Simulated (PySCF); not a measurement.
**propyl acetate (C₅H₁₀O₂): geometry, NMR shifts and spin-spin couplings**

What NMR shifts and spin-spin couplings should propyl acetate (C₅H₁₀O₂) (`CCCOC(C)=O`) show?

The runs use PySCF 2.14.0, with density-fitted response routines of our own; the level of theory stands in each step. All values are computed, except where a source is named. Atoms are numbered from 0 throughout.

### Step 1. The starting structure

17 atoms, charge 0, multiplicity 1; geometry from: MMFF94s.

Bonds of the start (Å): C0–C1 1.52, C1–C2 1.52, C2–O3 1.43, O3–C4 1.36, C4–C5 1.50, C4–O6 1.22, C0–H7 1.09, C0–H8 1.09, C0–H9 1.09, C1–H10 1.10, C1–H11 1.10, C2–H12 1.10, C2–H13 1.10, C5–H14 1.09, C5–H15 1.09, C5–H16 1.09.

### Step 2. Geometry optimisation at PBE0-D3(BJ)/def2-SVP

Job settings and geometry (Å):

```
{"job": {"xc": "PBE0", "basis": "def2-SVP", "d3": "d3bj", "grid": 1, "kind": "geom"}, "charge": 0, "multiplicity": 1}
C      2.886771     0.097720     0.008773
C      1.516892     0.640021     0.374462
C      0.408546    -0.354778     0.052405
O     -0.842431     0.236982     0.427968
C     -1.925537    -0.552754     0.191882
C     -3.176383     0.153435     0.616763
O     -1.895435    -1.674206    -0.294412
H      3.662182     0.831368     0.250313
H      2.948642    -0.121899    -1.061850
H      3.104995    -0.821611     0.561495
H      1.487981     0.889631     1.441917
H      1.333721     1.580035    -0.159787
H      0.400691    -0.575780    -1.021426
H      0.558543    -1.282238     0.617503
H     -4.039449    -0.489825     0.422616
H     -3.135675     0.367564     1.687675
H     -3.294053     1.076335     0.043378
```

Launch:

```sh
$ OMP_NUM_THREADS=1 python probes_run.py task.json out
```

The driver reads the jobs from task.json and runs them one after another.

**Question.** This job is followed by: GIAO PBE0/pcSseg-1 NMR shielding, non-relativistic, gas phase; B3LYP/pcJ-1 indirect spin-spin coupling, non-relativistic, gas phase. Predict these results of the whole session: point group; rotational constants (main isotopes); 13C shifts against TMS (PBE0/pcSseg-1); 1H shifts against TMS (PBE0/pcSseg-1, means over atoms taken as alike); 17O shifts against H2O (PBE0/pcSseg-1); largest coupling of the table (B3LYP/pcJ-1).

The runs gave:

| quantity | value |
| --- | --- |
| point group | Cs |
| rotational constants (main isotopes) | 7.84, 1.17, 1.05 GHz |
| 13C shifts against TMS (PBE0/pcSseg-1) | 173.7, 67.7, 24.4, 21.8, 11.0 ppm |
| 1H shifts against TMS (PBE0/pcSseg-1, means over atoms taken as alike) | 3.63, 1.96, 1.57, 0.95 ppm |
| 17O shifts against H2O (PBE0/pcSseg-1) | 457.6, 215.1 ppm |
| measured, and computed on the same scale | C2 δ 66.2, 67.7; C1 δ 22.4, 24.4; C0 δ 10.5, 11.0; H12 δ 4.02, 3.63; H10 δ 1.65, 1.57; H7 δ 0.95, 0.95 ppm |
| largest coupling of the table (B3LYP/pcJ-1) | 1J(C,H) C2–H12, 149.8 Hz |

What this shows: Relaxing lowered the energy by 0.075 eV in 9 steps; the close pair that moved most is O3–C4, from 1.361 to 1.340 Å. The most deshielded carbon is C4 (ester carbonyl carbon), at 173.7 ppm: it is a carbonyl in resonance with an O or N lone pair, the region of acids, esters and amides. H12, H13 (mean) (hydrogen on an sp3 CH2 bonded to O) lies farthest downfield among hydrogen, at 3.63 ppm; its carbon carries O, which withdraws density. At PBE0/pcSseg-1: Shielding is most anisotropic at O6 (span 701 ppm, paramagnetic term -527 ppm). 3 measured 13C shifts can be compared: mean absolute error 1.3 ppm, mean signed error +1.3 ppm. Against the measured 1H shifts the unscaled results are off by 0.16 ppm on average (signed mean -0.16, 3 signals). Vibration, temperature and solvent are missing from the calculation, and it holds one conformer, so part of the miss against the measured shifts is not the functional's. Of the pairs tabulated at B3LYP/pcJ-1, C2–H12 (mean over like pairs) couples most strongly (149.8 Hz; Fermi contact 148.9 Hz). Couplings across rotatable bonds belong to this one conformer; where others are populated, the observed values are averages, and the simulated multiplets take (2 J gauche + J anti)/3 across rotating chain bonds.

**Sources of the measured values.**

From Pretsch, Buehlmann, Badertscher, Structure Determination of Organic Compounds, 4th ed. (2009), for a solution: 13C shift of C2 against TMS 66.2 ppm; 13C shift of C1 against TMS 22.4 ppm; 13C shift of C0 against TMS 10.5 ppm; 1H shift of H12, H13 against TMS 4.02 ppm; 1H shift of H10, H11 against TMS 1.65 ppm; 1H shift of H7, H8, H9 against TMS 0.95 ppm.

Wall-clock times with 17 atoms in the input: PBE0/pcSseg-1 NMR shielding, 36 s; B3LYP/pcJ-1 indirect spin-spin coupling, 58 s; PBE0-D3(BJ)/def2-SVP geometry optimisation, 92 s. They ran on one thread of Intel Xeon at 2.3 GHz. This isn't a like-for-like benchmark. The hosts were shared with other jobs, which can slow a run.
